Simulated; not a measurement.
# SrTl3: energies, forces and stress near the listed structure, part 2 of 2

A set of self-consistent runs on SrTl3 under moves of single atoms, further strains and shifts, swapped elements, distortions that keep the symmetry, to map its energy surface near the listed cell.

DFT PBEsol, scalar-relativistic, plane waves, PAW. Earlier steps stand in the parts before.

### Step 8. Substitution of an element, cell strained: Tl → Al

input.yaml reads:

```yaml
crystal:
  lattice:
    - [4.7110759669, 0.0, 0.0]
    - [0.0, 4.7110759669, 0.0]
    - [0.0, 0.0, 4.7110759669]
  atoms:
    - { symbol: Sr, position: [0.0, 0.0, 0.0] }
    - { symbol: Al, position: [0.0, 0.5, 0.5] }
    - { symbol: Al, position: [0.5, 0.0, 0.5] }
    - { symbol: Al, position: [0.5, 0.5, 0.0] }
basis:
  ecutwfc: 420
kpoints:
  mp_grid: { grid: [10, 10, 10] }
hamiltonian:
  xc: pbesol
scf:
  occupations: { method: gaussian, width: 0.1 }
output:
  forces: true
  stress: true
  eigenvalues: true
  write_density: true
  write_potential: true
  elf: true
  volumetric_format: npy
```

Command:

```
dft run input.yaml --threads 1 --pin off --max-ram 1331MiB --backend cpu --events-out ev --progress --plain --runs-dir out
```

Standard output (excerpt; [...] marks lines left out):

```text
Warning: RAYON_NUM_THREADS=1 ignored (pool sized by the plan → 1); use --threads N
[...]
Pseudopotentials: kind: paw
Pseudopotential: Sr, paw, valence charge 10, recommended cutoff 420 eV (normal), Sr.paw
Pseudopotential: Al, paw, valence charge 3, recommended cutoff 420 eV (normal), Al.paw
Functional definition: PBEsol
[...]
Crystal: 4 atoms, lattice volume = 104.559 Å³
Basis set: ecut = 420 eV, 2007 PW (Γ), exchange–correlation on 64×64×64 points (8 copies of the dense FFT grid, shifted against one another)
Bands: 14, of which v1, the nominal top of the filled ones, is band 10 counted from 1 (9 counted from 0)
Symmetry: 48 space group operations
Space group: Pm-3m (ITA 221), of the structure as read, at distance tolerance 4.7e-5 Å
k-points: 56 of 1000
[...]
SCF iter   1: F=—  HF=-5065.486708 eV  |F-HF|=—  |Δ(HF+E_count)|=         —  Δρ=1.79e-3  dr2=3.60e-3  ethr=1.77e-3  ⟨swp⟩=7.3  Hψ=5838  notcnv=0
[...]
SCF iter   6: F=-5065.486490 eV  HF=-5065.486490 eV  |F-HF|=3.66e-9  |Δ(HF+E_count)|=   3.34e-9  Δρ=1.80e-6  dr2=5.57e-9  ethr=5.26e-10  ⟨swp⟩=10.7  Hψ=6060  notcnv=0
[...]
SCF converged after 6 iterations
Free energy (F): -5065.486490 eV
[...]
E sigma→0 (E₀):  -5065.481275 eV
Entropy (-TS):   -0.010429 eV (-2.607 meV/atom)
Fermi energy:    5.646053 eV
[...]
--- Forces (eV/Å), atoms counted from 1 ---
  atom   1  Sr    -0.00000000     0.00000000     0.00000000
  atom   2  Al     0.00000000     0.00000000     0.00000000
  atom   3  Al     0.00000000    -0.00000000     0.00000000
  atom   4  Al    -0.00000000     0.00000000     0.00000000
[...]
--- Stress (GPa, compression-positive) ---
       -6.275500       0.000000       0.000000
       -0.000000      -6.275500       0.000000
        0.000000       0.000000      -6.275500
  P = ⅓ Tr σ = -6.2755 GPa (-62.755 kbar)
--- Band table (eV; the first three rows and the last of 56) ---
  k-point 0: bands = ["-29.0229", "-11.1446", "-11.1446", "-11.1446", "-1.9588", "3.3495", "3.3495", "4.7627", "4.7627", "4.7627", "7.9107", "8.7198", "8.7198", "8.7198"]
[...]
```

It took 6.4 s on 1 thread of an Arm CPU, shared host; peak memory 0.35 GiB.

Density in a lattice plane of the grid's cell (edges 4.71 and 4.71 Å, at 0.000 of the third edge), which holds Sr and Al.

Ten even steps from ' ' (0.06 e/Å³) to '@' (2.70 e/Å³):
```
##%%@@%%==..                          ..==%%@@%%
@@@@%%++::..                          ..::++%%@@
****==::..                              ..::==**
::::....                                  ....::
                                                
                                                
                                                
                                                
                                                
                                                
                                                
                                                
                                                
                                                
                                                
::::....                                  ....::
****==::..                              ..::==**
@@@@%%++::..                          ..::++%%@@
##%%@@%%==..                          ..==%%@@%%
--**@@%%++::                          ::++%%@@**
```
Columns run along the first of these edges and rows up along the second, over one cell in 24 and 20 even steps from the bottom left corner. Atoms in the plane (fractional): Sr at (0.00, 0.00), Al at (0.50, 0.50).

ELF in the same plane.

Ten even steps from ' ' (0.00) to '@' (0.85):
```
::--%%@@@@##--    ..::------::..    --##@@@@%%--
##%%@@@@@@++..  ..::--======--::..  ..++@@@@@@%%
@@@@@@@@**::..  ..--++******++--..  ..::**@@@@@@
%%%%##++::..  ..--++**######**++--..  ..::++##%%
----::..  ....--**##%%%%%%%%%%##**--....  ..::--
        ..::==**##%%%%%%%%%%%%%%##**==::..      
........--==**##%%%%**++++++**%%%%##**==--......
::::::--++**%%%%%%**--......--**%%%%%%**++--::::
------++**##%%@@##--  --++--  --##@@%%##**++----
----==++**%%%%@@##::  **%%**  ::##@@%%%%**++==--
------++**##%%@@##--  --++--  --##@@%%##**++----
::::::--++**%%%%%%**--......--**%%%%%%**++--::::
........--==**##%%%%**++++++**%%%%##**==--......
        ..::==**##%%%%%%%%%%%%%%##**==::..      
----::..  ....--**##%%%%%%%%%%##**--....  ..::--
%%%%##++::..  ..--++**######**++--..  ..::++##%%
@@@@@@@@**::..  ..--++******++--..  ..::**@@@@@@
##%%@@@@@@++..  ..::--======--::..  ..++@@@@@@%%
::--%%@@@@##--    ..::------::..    --##@@@@%%--
    **@@@@%%--    ..::------::..    --%%@@@@**  
```
Columns run along the first of these edges and rows up along the second, over one cell in 24 and 20 even steps from the bottom left corner. Atoms in the plane (fractional): Sr at (0.00, 0.00), Al at (0.50, 0.50).

Both are smooth fields of the valence electrons: close to the nuclei they are not physical.

The highest ELF values outside the cores: 0.78 beside Al, off the lines to its neighbours, 1.1 Å from Al.

### Step 9. Results

This closing draws on all 2 parts.

```
step                                                case  energy (meV/atom)  pressure (GPa)  largest force (eV/Å)  gap on the mesh (eV)
   2                      a distortion of lower symmetry               +0.0            -2.4                  0.06                  0.00
   3                          a change within a subgroup              +32.2            -3.4                  0.06                  0.00
   4                     a change within the space group              -27.2            -0.4                  0.00                  0.00
   5                             a single atom displaced            timeout                                                            
   6                a distortion that keeps the symmetry              -23.3            -1.2                  0.00                  0.00
   8  substitution of an element, cell strained: Tl → Al                n/a            -6.3                  0.00                  0.00
```

Energies are counted from step 2, with the smearing taken to zero. Other atoms or functionals have another zero of energy (n/a). A gap of 0.00 means none on the mesh at this level.

**Reading.** Among the distorted cells of the listed formula and level the largest force, 0.06 eV/Å, acts on Sr1 in step 2. The pressure is -0.4 GPa in the smallest cell and -3.4 GPa in the largest; between them shape and moved atoms count too. The distorted cells of the listed formula and level show no gap on the mesh. The runs treat Tl without spin-orbit coupling.
